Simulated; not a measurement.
# Al2O3: symmetry broken, then relaxed, part 4 of 4

Aim: for Al2O3, relax the cell and break the symmetry and see whether a relaxation comes back.

DFT r2SCAN, scalar-relativistic, plane waves, PAW.

**7. Relaxing from there**

Input file input.yaml:

```yaml
crystal:
  lattice:
    - [3.0191899885, -0.0013103497, -0.0080538306]
    - [-1.5107297903, 2.5903943495, 0.0119590474]
    - [-0.0205001427, 0.0233138341, 7.5039062131]
  atoms:
    - { symbol: Al, position: [0.0006138894, -0.0025897781, 0.2798264626] }
    - { symbol: Al, position: [-0.0005473632, 0.0048295069, 0.7195066615] }
    - { symbol: O, position: [0.3325506491, 0.6682221846, 0.2049742073] }
    - { symbol: O, position: [0.6687763322, 0.3326577601, 0.7931327064] }
    - { symbol: O, position: [-0.0013935075, -0.0031196735, 0.5025599622] }
basis:
  ecutwfc: 500
kpoints:
  mp_grid: { grid: [12, 12, 4] }
hamiltonian:
  xc: r2scan
scf:
  occupations: { method: gaussian, width: 0.05 }
output:
  forces: true
  stress: true
  eigenvalues: true
relax:
  adjacent_minimum: "off"
  f_tol: 0.01
  max_steps: 80
  cell: { stress_tol: 0.1 }
```

Launch:

```console
$ dft run input.yaml --threads 1 --pin off --max-ram 2560MiB --backend cpu --events-out ev --progress --plain --runs-dir out
```

Standard output:

```text
Warning: RAYON_NUM_THREADS=1 ignored (pool sized by the plan → 1); use --threads N
Engine: dft, aarch64-unknown-linux-gnu
Pseudopotentials: kind: paw
Pseudopotential: Al, paw, valence charge 3, recommended cutoff 500 eV (meta_gga), Al.paw
Pseudopotential: O, paw, valence charge 6, recommended cutoff 500 eV (meta_gga), O.paw
Functional definition: r2SCAN
  parameter k0 = 0.174
  parameter k1 = 0.065
  parameter a1 = 4.9479
  exchange = r2scan_x(k0 = k0, k1 = k1, a1 = a1)
  correlation = r2scan_c
Crystal: 5 atoms, lattice volume = 58.671 Å³
Basis set: ecut = 500 eV, 1517 PW (Γ), exchange–correlation on 96×96×240 points (64 copies of the dense FFT grid, shifted against one another)
Bands: 17, of which v1, the nominal top of the filled ones, is band 12 counted from 1 (11 counted from 0)
Symmetry: 1 space group operations
Space group: P1 (ITA 1), of the structure as read, at distance tolerance 3.9e-5 Å
k-points: 292 of 576 (time reversal used)
Non-local potential: Al, projectors of the file, l = 0: 2, l = 1: 2, l = 2: 1
Non-local potential: O, projectors of the file, l = 0: 2, l = 1: 2, l = 2: 1
PAW form: soft (Blöchl's): semilocal exchange-correlation on the pseudo side does not see the compensation charge
PAW frozen core: Al, regenerated for the run's functional (the file was generated under x = pbe(κ = 0.804, μ = 0.2195149727645171), c = pbe(β = 0.06672455060314922))
PAW frozen core: O, regenerated for the run's functional (the file was generated under x = pbe(κ = 0.804, μ = 0.2195149727645171), c = pbe(β = 0.06672455060314922))
PAW one-centre angular grid: Al, 302 points (default); XC on 160 Gauss nodes
PAW one-centre angular grid: O, 302 points (default); XC on 160 Gauss nodes
Initial density: superposition of atomic densities (neutral atoms: chi_scale 0, normalization atom), corrected by the library's trained network
Initial wavefunctions: pseudopotential atomic-orbital guess
Functional: x = r2scan, c = r2scan; τ floored in thin density (d = 2e-4 eV/Å³)
SCF iter   1: F=—  HF=-2793.679481 eV  |F-HF|=—  |Δ(HF+E_count)|=         —  Δρ=6.75e-3  dr2=3.30e-2  dr2_τ=3.11e-1  ethr=1.77e-3  ⟨swp⟩=6.1  Hψ=29499  notcnv=0
preconditioner: auto → none  [insulator: Δε(μ)=3.400 eV  Ē_g=16.515 eV  σ=0.050 eV  W_gap=1.00  n_scr=4 (ndim 8)  ℏωp=23.7 eV  f_vac=0.050  D(μ)=0.00/eV (n_scr^D=0)  ε∞_Penn≈3.1]
SCF iter   2: F=—  HF=-2793.823053 eV  |F-HF|=—  |Δ(HF+E_count)|=   1.44e-1  Δρ=5.17e-3  dr2=7.12e-3  dr2_τ=1.49e-3  ethr=1.37e-4  ⟨swp⟩=3.0  Hψ=12596  notcnv=0  defer=292
SCF iter   3: F=—  HF=-2793.822011 eV  |F-HF|=—  |Δ(HF+E_count)|=   1.04e-3  Δρ=2.07e-3  dr2=1.61e-3  dr2_τ=2.33e-4  ethr=2.97e-5  ⟨swp⟩=2.0  Hψ=8646  notcnv=0  defer=292
SCF iter   4: F=—  HF=-2793.821708 eV  |F-HF|=—  |Δ(HF+E_count)|=   3.03e-4  Δρ=6.31e-4  dr2=2.15e-4  dr2_τ=4.48e-5  ethr=6.69e-6  ⟨swp⟩=2.1  Hψ=7526  notcnv=0  defer=292
SCF iter   5: F=—  HF=-2793.821659 eV  |F-HF|=—  |Δ(HF+E_count)|=   4.86e-5  Δρ=1.28e-4  dr2=6.86e-6  dr2_τ=5.87e-7  ethr=8.97e-7  ⟨swp⟩=2.3  Hψ=9214  notcnv=0  defer=292
SCF iter   6: F=—  HF=-2793.821658 eV  |F-HF|=—  |Δ(HF+E_count)|=   1.11e-6  Δρ=6.04e-5  dr2=2.36e-6  dr2_τ=1.13e-7  ethr=2.86e-8  ⟨swp⟩=2.1  Hψ=8244  notcnv=0  defer=292
SCF iter   7: F=—  HF=-2793.821658 eV  |F-HF|=—  |Δ(HF+E_count)|=   2.47e-7  Δρ=2.41e-5  dr2=3.32e-7  dr2_τ=1.17e-8  ethr=9.85e-9  ⟨swp⟩=2.3  Hψ=7514  notcnv=0  defer=292
SCF iter   8: F=-2793.821658 eV  HF=-2793.821658 eV  |F-HF|=5.26e-9  |Δ(HF+E_count)|=   9.87e-9  Δρ=5.48e-6  dr2=1.65e-8  dr2_τ=6.67e-10  ethr=4.17e-10  ⟨swp⟩=8.9  Hψ=21515  notcnv=0
SCF 1 converged in 8 iterations: F = -2793.821658 eV  dr2 = 1.65e-8
relax step   1: F+E_penalty+E_count = -2793.82165763 eV  Δ(F+E_penalty+E_count) = +0.000e0 eV  max|allowed force component| = 1.521e0 eV/Å  Δτ_max = 0.0000 Å  P = +0.849 GPa  Ω = 58.671 Å³  (8 SCF iters, dr2 threshold 1.00e-7 eV, accepted)
Crystal: 5 atoms, lattice volume = 58.298 Å³
Basis set: ecut = 500 eV, 1515 PW (Γ), exchange–correlation on 96×96×240 points (64 copies of the dense FFT grid, shifted against one another)
Initial density: handed on by an earlier stage of this run
Initial wavefunctions: those handed on with the density
iter 1 solved again at ethr=2.43e-5 eV; its pass at ethr=3.10e-3 eV (dr2=5.84e-3 eV) is discarded
SCF iter   1: F=—  HF=-2793.855999 eV  |F-HF|=—  |Δ(HF+E_count)|=         —  Δρ=2.99e-3  dr2=5.83e-3  dr2_τ=4.51e-2  ethr=2.43e-5  ⟨swp⟩=1.3  Hψ=30749  notcnv=0
preconditioner: auto → none  [insulator: Δε(μ)=3.140 eV  Ē_g=16.428 eV  σ=0.050 eV  W_gap=1.00  n_scr=4 (ndim 8)  ℏωp=23.8 eV  f_vac=0.053  D(μ)=0.00/eV (n_scr^D=0)  ε∞_Penn≈3.1]
SCF iter   2: F=—  HF=-2793.853636 eV  |F-HF|=—  |Δ(HF+E_count)|=   2.36e-3  Δρ=1.64e-3  dr2=1.19e-3  dr2_τ=1.88e-4  ethr=2.43e-5  ⟨swp⟩=2.2  Hψ=9773  notcnv=0
SCF iter   3: F=—  HF=-2793.853370 eV  |F-HF|=—  |Δ(HF+E_count)|=   2.65e-4  Δρ=7.53e-4  dr2=1.60e-4  dr2_τ=2.55e-5  ethr=4.94e-6  ⟨swp⟩=2.4  Hψ=7675  notcnv=0
SCF iter   4: F=—  HF=-2793.853376 eV  |F-HF|=—  |Δ(HF+E_count)|=   5.35e-6  Δρ=2.72e-4  dr2=2.13e-5  dr2_τ=2.53e-6  ethr=6.65e-7  ⟨swp⟩=2.6  Hψ=9167  notcnv=0
SCF iter   5: F=—  HF=-2793.853379 eV  |F-HF|=—  |Δ(HF+E_count)|=   2.91e-6  Δρ=6.93e-5  dr2=1.08e-6  dr2_τ=1.65e-7  ethr=8.87e-8  ⟨swp⟩=2.6  Hψ=7551  notcnv=0
SCF iter   6: F=-2793.853379 eV  HF=-2793.853379 eV  |F-HF|=1.86e-8  |Δ(HF+E_count)|=   5.07e-7  Δρ=2.12e-5  dr2=1.17e-7  dr2_τ=2.27e-8  ethr=2.08e-9  ⟨swp⟩=6.2  Hψ=22617  notcnv=0
SCF 2 converged in 6 iterations: F = -2793.853379 eV  dr2 = 1.17e-7
relax step   2: F+E_penalty+E_count = -2793.85337903 eV  Δ(F+E_penalty+E_count) = -3.172e-2 eV  max|allowed force component| = 7.791e-1 eV/Å  Δτ_max = 0.0254 Å  P = +0.577 GPa  Ω = 58.298 Å³  energy of the carried Pulay correction = +1.439e-4 eV  (6 SCF iters, dr2 threshold 5.00e-7 eV, accepted)
Crystal: 5 atoms, lattice volume = 58.568 Å³
iter 1 solved again at ethr=1.55e-5 eV; its pass at ethr=3.10e-3 eV (dr2=3.71e-3 eV) is discarded
SCF iter   1: F=—  HF=-2793.860862 eV  |F-HF|=—  |Δ(HF+E_count)|=         —  Δρ=2.26e-3  dr2=3.70e-3  dr2_τ=1.16e-2  ethr=1.55e-5  ⟨swp⟩=1.0  Hψ=30578  notcnv=0
preconditioner: auto → none  [insulator: Δε(μ)=3.105 eV  Ē_g=16.395 eV  σ=0.050 eV  W_gap=1.00  n_scr=4 (ndim 8)  ℏωp=23.8 eV  f_vac=0.064  D(μ)=0.00/eV (n_scr^D=0)  ε∞_Penn≈3.1]
SCF iter   2: F=—  HF=-2793.861436 eV  |F-HF|=—  |Δ(HF+E_count)|=   5.74e-4  Δρ=1.09e-3  dr2=5.23e-4  dr2_τ=9.09e-5  ethr=1.54e-5  ⟨swp⟩=2.2  Hψ=9289  notcnv=0  defer=1
SCF iter   3: F=—  HF=-2793.861340 eV  |F-HF|=—  |Δ(HF+E_count)|=   9.54e-5  Δρ=4.69e-4  dr2=6.93e-5  dr2_τ=1.11e-5  ethr=2.18e-6  ⟨swp⟩=2.2  Hψ=7747  notcnv=0  defer=1
SCF iter   4: F=—  HF=-2793.861347 eV  |F-HF|=—  |Δ(HF+E_count)|=   7.13e-6  Δρ=2.18e-4  dr2=2.08e-5  dr2_τ=2.44e-6  ethr=2.89e-7  ⟨swp⟩=2.2  Hψ=7721  notcnv=0  defer=1
SCF iter   5: F=—  HF=-2793.861346 eV  |F-HF|=—  |Δ(HF+E_count)|=   1.47e-6  Δρ=4.91e-5  dr2=5.35e-7  dr2_τ=1.14e-7  ethr=8.65e-8  ⟨swp⟩=2.7  Hψ=7833  notcnv=0  defer=1
SCF iter   6: F=-2793.861346 eV  HF=-2793.861346 eV  |F-HF|=2.31e-8  |Δ(HF+E_count)|=   2.95e-7  Δρ=1.66e-5  dr2=9.05e-8  dr2_τ=1.71e-8  ethr=2.08e-9  ⟨swp⟩=5.2  Hψ=21773  notcnv=0
SCF 3 converged in 6 iterations: F = -2793.861346 eV  dr2 = 9.05e-8
relax step   3: F+E_penalty+E_count = -2793.86134629 eV  Δ(F+E_penalty+E_count) = -7.967e-3 eV  max|allowed force component| = 8.634e-2 eV/Å  Δτ_max = 0.0097 Å  P = +0.047 GPa  Ω = 58.568 Å³  energy of the carried Pulay correction = +3.981e-5 eV  (6 SCF iters, dr2 threshold 5.00e-7 eV, accepted)
Crystal: 5 atoms, lattice volume = 58.632 Å³
iter 1 solved again at ethr=2.81e-7 eV; its pass at ethr=3.10e-3 eV (dr2=6.75e-5 eV) is discarded
SCF iter   1: F=—  HF=-2793.861557 eV  |F-HF|=—  |Δ(HF+E_count)|=         —  Δρ=3.79e-4  dr2=6.77e-5  dr2_τ=6.71e-4  ethr=2.81e-7  ⟨swp⟩=2.4  Hψ=28920  notcnv=0
preconditioner: auto → none  [insulator: Δε(μ)=3.135 eV  Ē_g=16.406 eV  σ=0.050 eV  W_gap=1.00  n_scr=4 (ndim 8)  ℏωp=23.8 eV  f_vac=0.064  D(μ)=0.00/eV (n_scr^D=0)  ε∞_Penn≈3.1]
SCF iter   2: F=—  HF=-2793.861599 eV  |F-HF|=—  |Δ(HF+E_count)|=   4.14e-5  Δρ=1.90e-4  dr2=1.10e-5  dr2_τ=1.62e-6  ethr=2.81e-7  ⟨swp⟩=2.0  Hψ=8510  notcnv=0
SCF iter   3: F=—  HF=-2793.861599 eV  |F-HF|=—  |Δ(HF+E_count)|=   9.70e-8  Δρ=8.01e-5  dr2=2.15e-6  dr2_τ=3.55e-7  ethr=4.58e-8  ⟨swp⟩=2.2  Hψ=7668  notcnv=0
SCF iter   4: F=-2793.861599 eV  HF=-2793.861599 eV  |F-HF|=2.00e-7  |Δ(HF+E_count)|=   2.62e-7  Δρ=3.00e-5  dr2=3.74e-7  dr2_τ=3.95e-8  ethr=1.94e-9  ⟨swp⟩=6.8  Hψ=23172  notcnv=0
SCF 4 converged in 4 iterations: F = -2793.861599 eV  dr2 = 3.74e-7
relax step   4: F+E_penalty+E_count = -2793.86159889 eV  Δ(F+E_penalty+E_count) = -2.526e-4 eV  max|allowed force component| = 3.606e-2 eV/Å  Δτ_max = 0.0032 Å  P = -0.011 GPa  Ω = 58.632 Å³  energy of the carried Pulay correction = +1.521e-5 eV  (4 SCF iters, dr2 threshold 4.66e-7 eV, accepted)
Crystal: 5 atoms, lattice volume = 58.823 Å³
Basis set: ecut = 500 eV, 1519 PW (Γ), exchange–correlation on 96×96×240 points (64 copies of the dense FFT grid, shifted against one another)
iter 1 solved again at ethr=2.00e-6 eV; its pass at ethr=3.10e-3 eV (dr2=4.80e-4 eV) is discarded
SCF iter   1: F=—  HF=-2793.860588 eV  |F-HF|=—  |Δ(HF+E_count)|=         —  Δρ=1.26e-3  dr2=5.08e-4  dr2_τ=8.89e-3  ethr=2.00e-6  ⟨swp⟩=2.3  Hψ=30154  notcnv=0
preconditioner: auto → none  [insulator: Δε(μ)=3.141 eV  Ē_g=16.396 eV  σ=0.050 eV  W_gap=1.00  n_scr=4 (ndim 8)  ℏωp=23.7 eV  f_vac=0.071  D(μ)=0.00/eV (n_scr^D=0)  ε∞_Penn≈3.1]
SCF iter   2: F=—  HF=-2793.861574 eV  |F-HF|=—  |Δ(HF+E_count)|=   9.86e-4  Δρ=6.86e-4  dr2=1.27e-4  dr2_τ=1.33e-5  ethr=2.00e-6  ⟨swp⟩=2.0  Hψ=9927  notcnv=0
SCF iter   3: F=—  HF=-2793.861612 eV  |F-HF|=—  |Δ(HF+E_count)|=   3.78e-5  Δρ=2.55e-4  dr2=2.88e-5  dr2_τ=4.15e-6  ethr=5.29e-7  ⟨swp⟩=2.1  Hψ=7544  notcnv=0
SCF iter   4: F=—  HF=-2793.861603 eV  |F-HF|=—  |Δ(HF+E_count)|=   8.19e-6  Δρ=6.25e-5  dr2=1.41e-6  dr2_τ=1.08e-7  ethr=1.20e-7  ⟨swp⟩=2.1  Hψ=7556  notcnv=0
SCF iter   5: F=—  HF=-2793.861604 eV  |F-HF|=—  |Δ(HF+E_count)|=   3.88e-7  Δρ=4.80e-5  dr2=1.33e-6  dr2_τ=1.35e-7  ethr=5.89e-9  ⟨swp⟩=2.0  Hψ=8299  notcnv=0
SCF iter   6: F=-2793.861603 eV  HF=-2793.861603 eV  |F-HF|=4.04e-8  |Δ(HF+E_count)|=   3.59e-7  Δρ=1.01e-5  dr2=6.48e-8  dr2_τ=4.22e-9  ethr=3.39e-10  ⟨swp⟩=3.1  Hψ=20544  notcnv=0
SCF 5 converged in 6 iterations: F = -2793.861603 eV  dr2 = 6.48e-8
relax step   5: F+E_penalty+E_count = -2793.86160335 eV  Δ(F+E_penalty+E_count) = -4.455e-6 eV  max|allowed force component| = 5.320e-2 eV/Å  Δτ_max = 0.0100 Å  P = +0.110 GPa  Ω = 58.823 Å³  energy of the carried Pulay correction = -5.792e-5 eV  (6 SCF iters, dr2 threshold 8.13e-8 eV, accepted)
Crystal: 5 atoms, lattice volume = 58.765 Å³
iter 1 solved again at ethr=2.53e-7 eV; its pass at ethr=3.10e-3 eV (dr2=6.07e-5 eV) is discarded
SCF iter   1: F=—  HF=-2793.861687 eV  |F-HF|=—  |Δ(HF+E_count)|=         —  Δρ=4.59e-4  dr2=6.40e-5  dr2_τ=1.06e-3  ethr=2.53e-7  ⟨swp⟩=2.2  Hψ=29274  notcnv=0
preconditioner: auto → none  [insulator: Δε(μ)=3.146 eV  Ē_g=16.407 eV  σ=0.050 eV  W_gap=1.00  n_scr=4 (ndim 8)  ℏωp=23.7 eV  f_vac=0.066  D(μ)=0.00/eV (n_scr^D=0)  ε∞_Penn≈3.1]
SCF iter   2: F=—  HF=-2793.861712 eV  |F-HF|=—  |Δ(HF+E_count)|=   2.49e-5  Δρ=2.56e-4  dr2=1.71e-5  dr2_τ=1.64e-6  ethr=2.53e-7  ⟨swp⟩=2.0  Hψ=9074  notcnv=0
SCF iter   3: F=—  HF=-2793.861717 eV  |F-HF|=—  |Δ(HF+E_count)|=   5.57e-6  Δρ=8.95e-5  dr2=4.72e-6  dr2_τ=5.29e-7  ethr=7.12e-8  ⟨swp⟩=2.1  Hψ=7402  notcnv=0
SCF iter   4: F=—  HF=-2793.861716 eV  |F-HF|=—  |Δ(HF+E_count)|=   1.38e-6  Δρ=2.18e-5  dr2=2.48e-7  dr2_τ=1.85e-8  ethr=1.97e-8  ⟨swp⟩=2.0  Hψ=7146  notcnv=0
SCF iter   5: F=-2793.861716 eV  HF=-2793.861716 eV  |F-HF|=1.37e-7  |Δ(HF+E_count)|=   1.21e-8  Δρ=1.41e-5  dr2=1.70e-7  dr2_τ=1.07e-8  ethr=7.37e-10  ⟨swp⟩=5.8  Hψ=22478  notcnv=0
SCF 6 converged in 5 iterations: F = -2793.861716 eV  dr2 = 1.70e-7
relax step   6: F+E_penalty+E_count = -2793.86171581 eV  Δ(F+E_penalty+E_count) = -1.125e-4 eV  max|allowed force component| = 5.156e-3 eV/Å  Δτ_max = 0.0037 Å  P = -0.006 GPa  Ω = 58.765 Å³  energy of the carried Pulay correction = -3.576e-5 eV  (5 SCF iters, dr2 threshold 1.77e-7 eV, accepted)
Initial wavefunctions: pseudopotential atomic-orbital guess (no wavefunctions were taken with the density)
iter 1 solved again at ethr=9.91e-8 eV; its pass at ethr=3.10e-3 eV (dr2=2.38e-5 eV) is discarded
SCF iter   1: F=—  HF=-2793.861600 eV  |F-HF|=—  |Δ(HF+E_count)|=         —  Δρ=1.28e-4  dr2=4.29e-7  dr2_τ=5.48e-7  ethr=9.91e-8  ⟨swp⟩=3.0  Hψ=43548  notcnv=0
preconditioner: auto → none  [insulator: Δε(μ)=3.139 eV  Ē_g=16.403 eV  σ=0.050 eV  W_gap=1.00  n_scr=4 (ndim 8)  ℏωp=23.7 eV  f_vac=0.067  D(μ)=0.00/eV (n_scr^D=0)  ε∞_Penn≈3.1]
SCF iter   2: F=—  HF=-2793.861707 eV  |F-HF|=—  |Δ(HF+E_count)|=   1.08e-4  Δρ=6.39e-5  dr2=1.01e-7  dr2_τ=1.33e-6  ethr=1.79e-9  ⟨swp⟩=2.0  Hψ=8468  notcnv=0
SCF iter   3: F=—  HF=-2793.861715 eV  |F-HF|=—  |Δ(HF+E_count)|=   8.00e-6  Δρ=2.96e-5  dr2=3.31e-8  dr2_τ=2.79e-7  ethr=4.21e-10  ⟨swp⟩=2.0  Hψ=8442  notcnv=0
SCF iter   4: F=—  HF=-2793.861718 eV  |F-HF|=—  |Δ(HF+E_count)|=   2.22e-6  Δρ=4.35e-6  dr2=9.98e-10  dr2_τ=5.86e-9  ethr=1.38e-10  ⟨swp⟩=2.0  Hψ=8468  notcnv=0
SCF iter   5: F=—  HF=-2793.861718 eV  |F-HF|=—  |Δ(HF+E_count)|=   5.67e-8  Δρ=7.37e-7  dr2=2.26e-10  dr2_τ=4.85e-11  ethr=1.00e-12  ⟨swp⟩=5.9  Hψ=22950  notcnv=0
SCF iter   6: F=-2793.861718 eV  HF=-2793.861718 eV  |F-HF|=6.82e-11  |Δ(HF+E_count)|=  1.53e-10  Δρ=2.95e-7  dr2=2.57e-11  dr2_τ=5.91e-12  ethr=1.00e-12  ⟨swp⟩=4.0  Hψ=16144  notcnv=0
SCF 7 converged in 6 iterations: F = -2793.861718 eV  dr2 = 2.57e-11
relax step   7: F+E_penalty+E_count = -2793.86171766 eV  Δ(F+E_penalty+E_count) = -1.845e-6 eV  max|allowed force component| = 5.158e-3 eV/Å  Δτ_max = 0.0000 Å  P = -0.007 GPa  Ω = 58.765 Å³  stress off target by 3.84e-2 GPa  SCF on the basis re-selected at this cell (its energy is not comparable with the rows above)  (6 SCF iters)
basis re-selected at this cell: Δ(F+E_penalty+E_count) = -1.845e-6 eV, ΔP = -0.000 GPa vs the last step (what re-selecting the basis moved, of the pressure what is left beyond the Pulay correction that the steps carried, after the strain that the cell walked since its last selection, with what the two solves' SCF thresholds leave and, on support functions, any second-order correction that the steps lacked; it is no measure of the basis error at this ecutwfc). This SCF's stress stands 3.84e-2 GPa from its target on what of the cell is left free (relax.cell.stress_tol is 1.00e-1 GPa) and its largest allowed force component is 5.16e-3 eV/Å (relax.f_tol is 1.00e-2 eV/Å): within both
SCF converged after 6 iterations
Free energy (F): -2793.861718 eV
Harris-Foulkes:  -2793.861718 eV  (|F-HF|=6.82e-11)
Internal energy: -2793.861718 eV  (E = F + TS)
E sigma→0 (E₀):  -2793.861718 eV
Fermi energy:    6.351282 eV
--- Per-component energies (eV) ---
  E_band       = -73.191740
  E_kinetic    = 588.818734
  E_local      = -1361.378932  (includes V_loc(G=0)·N_el)
  E_nonlocal   = 161.173929
  E_hartree    = 510.176830
  E_xc         = -297.470941
  E_vxc        = -385.635805  (∫ρ·V_xc dr)
  E_paw        = -1428.747721  (= ΣΔE_a)
  E_vpaw       = -120.708460  (= ΣTr[D̂ρ^β])
  E_aug_tail   = 0.003245  (compensation charges beyond the density's cutoff)
  E_vtau       = 24.181917  (kinetic-family band-sum trace: ∫τ·v_τ [+ j·A + Jᵃ·Aᵃ] dr)
  E_ewald      = -966.220823
  E_core_change = -0.216039  (= ΣΔE_core)
  E_smearing   = -0.000000  (= −TS)
  E_closure    = -0.000000  (closes the sum)
  Σ components = -2793.861718   (vs F -2793.861718, Δ=0.00e0)
--- Forces (eV/Å), atoms counted from 1 ---
  atom   1  Al    -0.00137809    -0.00130444    -0.00039570
  atom   2  Al     0.00135526    -0.00440213     0.00151572
  atom   3  O      0.00005388    -0.00003091     0.00138763
  atom   4  O      0.00129611     0.00057819     0.00241315
  atom   5  O     -0.00132579     0.00515784    -0.00491633
  max |Σ_I F_I| component: 4.47e-6 eV/Å
--- Stress (GPa, compression-positive) ---
        0.008721      -0.008961       0.020529
       -0.008965      -0.000267      -0.010566
        0.020538      -0.010723      -0.028232
  P = ⅓ Tr σ = -0.0066 GPa (-0.066 kbar)
--- Band table (eV; the first three rows and the last of 292) ---
  k-point 0: bands = ["-16.0593", "-15.8854", "-13.1631", "-1.2391", "0.0922", "0.8381", "0.8424", "0.8491", "0.8517", "2.2386", "4.7803", "4.7805", "7.9207", "10.0112", "12.9549", "16.0933", "16.4954"]
  k-point 1: bands = ["-16.0367", "-15.9107", "-13.1592", "-1.3695", "0.4208", "0.8348", "0.8394", "0.8524", "0.8547", "1.9764", "4.7802", "4.7803", "8.2153", "9.6643", "13.3002", "15.1171", "17.5472"]
  k-point 2: bands = ["-15.9949", "-15.9550", "-13.1554", "-1.4722", "0.8325", "0.8374", "0.8548", "0.8566", "0.8649", "1.5745", "4.7800", "4.7802", "8.8130", "9.0277", "13.9806", "14.2269", "18.0053"]
  k-point 291: bands = ["-15.1211", "-15.0926", "-12.7078", "-2.8091", "-2.3720", "0.2010", "0.2074", "0.2506", "1.2019", "1.2338", "2.9775", "4.2652", "10.6741", "11.2448", "14.0129", "14.2641", "16.3492"]
--- Relaxed structure (6 steps of the walk, 6 accepted, 1 SCFs on fresh bases) ---
  F+E_penalty+E_count = -2793.86171766 eV   max|allowed force component| = 5.158e-3 eV/Å   (the final SCF, on the basis selected at the relaxed cell)
  cell:  # Å, volume = 58.7646 Å³
    - [2.9852565686920625, 0.0009866936749349372, -0.0070644971513692915]
    - [-1.4917912111100196, 2.585711843218067, 0.006867874052400249]
    - [-0.01751183377054046, 0.009619314740549258, 7.611576563550456]
  atoms:
    - { symbol: Al, position: [-0.0004938996516165384, 0.0010525805366645607, 0.28124775883783154] }
    - { symbol: Al, position: [0.0008199413490843155, 0.0001373691808322585, 0.7187636561449555] }
    - { symbol: O, position: [0.3322368250085573, 0.6681528630271336, 0.20496082095108192] }
    - { symbol: O, position: [0.6679899265533158, 0.3328039532706, 0.7950119881210939] }
    - { symbol: O, position: [-0.0005527932593413442, -0.002146766015230625, 0.5000157759450369] }
```

It took 6.2 min on 1 thread of Arm Neoverse V2, shared host; peak memory 0.76 GiB.

Relaxation path:

```csv
step,E - E(step 1) (eV/cell),largest force component (eV/Å),pressure (GPa),volume (Å³)
1,0.0000,1.5212,0.85,58.67
2,-0.0317,0.7791,0.58,58.30
3,-0.0397,0.0863,0.05,58.57
4,-0.0399,0.0361,-0.01,58.63
5,-0.0399,0.0532,0.11,58.82
6,-0.0401,0.0052,-0.01,58.76
7,-0.0401,0.0052,-0.01,58.76
```

Step 1 is the start. Step 7 repeats the geometry before it on a plane-wave basis chosen anew for that cell, so its energy need not be comparable with the rows above.

|  | before | after | change |
| --- | --- | --- | --- |
| a (Å) | 3.019 | 2.985 | -1.1 % |
| b (Å) | 2.999 | 2.985 | -0.5 % |
| c (Å) | 7.504 | 7.612 | +1.4 % |
| α (°) | 89.54 | 89.74 | +0.2 % |
| β (°) | 90.31 | 90.27 | 0.0 % |
| γ (°) | 120.28 | 119.96 | -0.3 % |
| volume (Å³/atom) | 11.73 | 11.75 | +0.2 % |
| shortest distance (Å) | 1.628 | 1.665 | +2.3 % |
| space group (0.01 Å) | P1 | Cm | changed |

**8. Summary of results**

What follows sums up all 4 parts. 

| quantity | value |
| --- | --- |
| relaxed cell | a = 2.986 Å, b = 2.986 Å, c = 7.600 Å, α = 90.00°, β = 90.00°, γ = 120.00° |
| space group (0.01 Å) | P-3m1 (No. 164) |
| volume | 11.74 Å³/atom |
| formation energy (elements from runs with the same settings, not shown) | -3.02 eV/atom |
| cost of the disturbance | 8.0 meV/atom |
| end of the relaxation, from the reference | +0.0 meV/atom |
| final space group | P-3m1 (tolerance 0.05 Å; reference P-3m1) |
| volume change | +0.14 % |

**Reading.** The relaxed volume is 1.8 % smaller than at the start. The relaxation returns to the undisturbed structure, within 1.5 meV/atom: a sign of a true local minimum against this disturbance. Where a structure here is layered, its layers are held mostly by dispersion, which this level lacks, so their spacing and the stiffness across them are unreliable there.
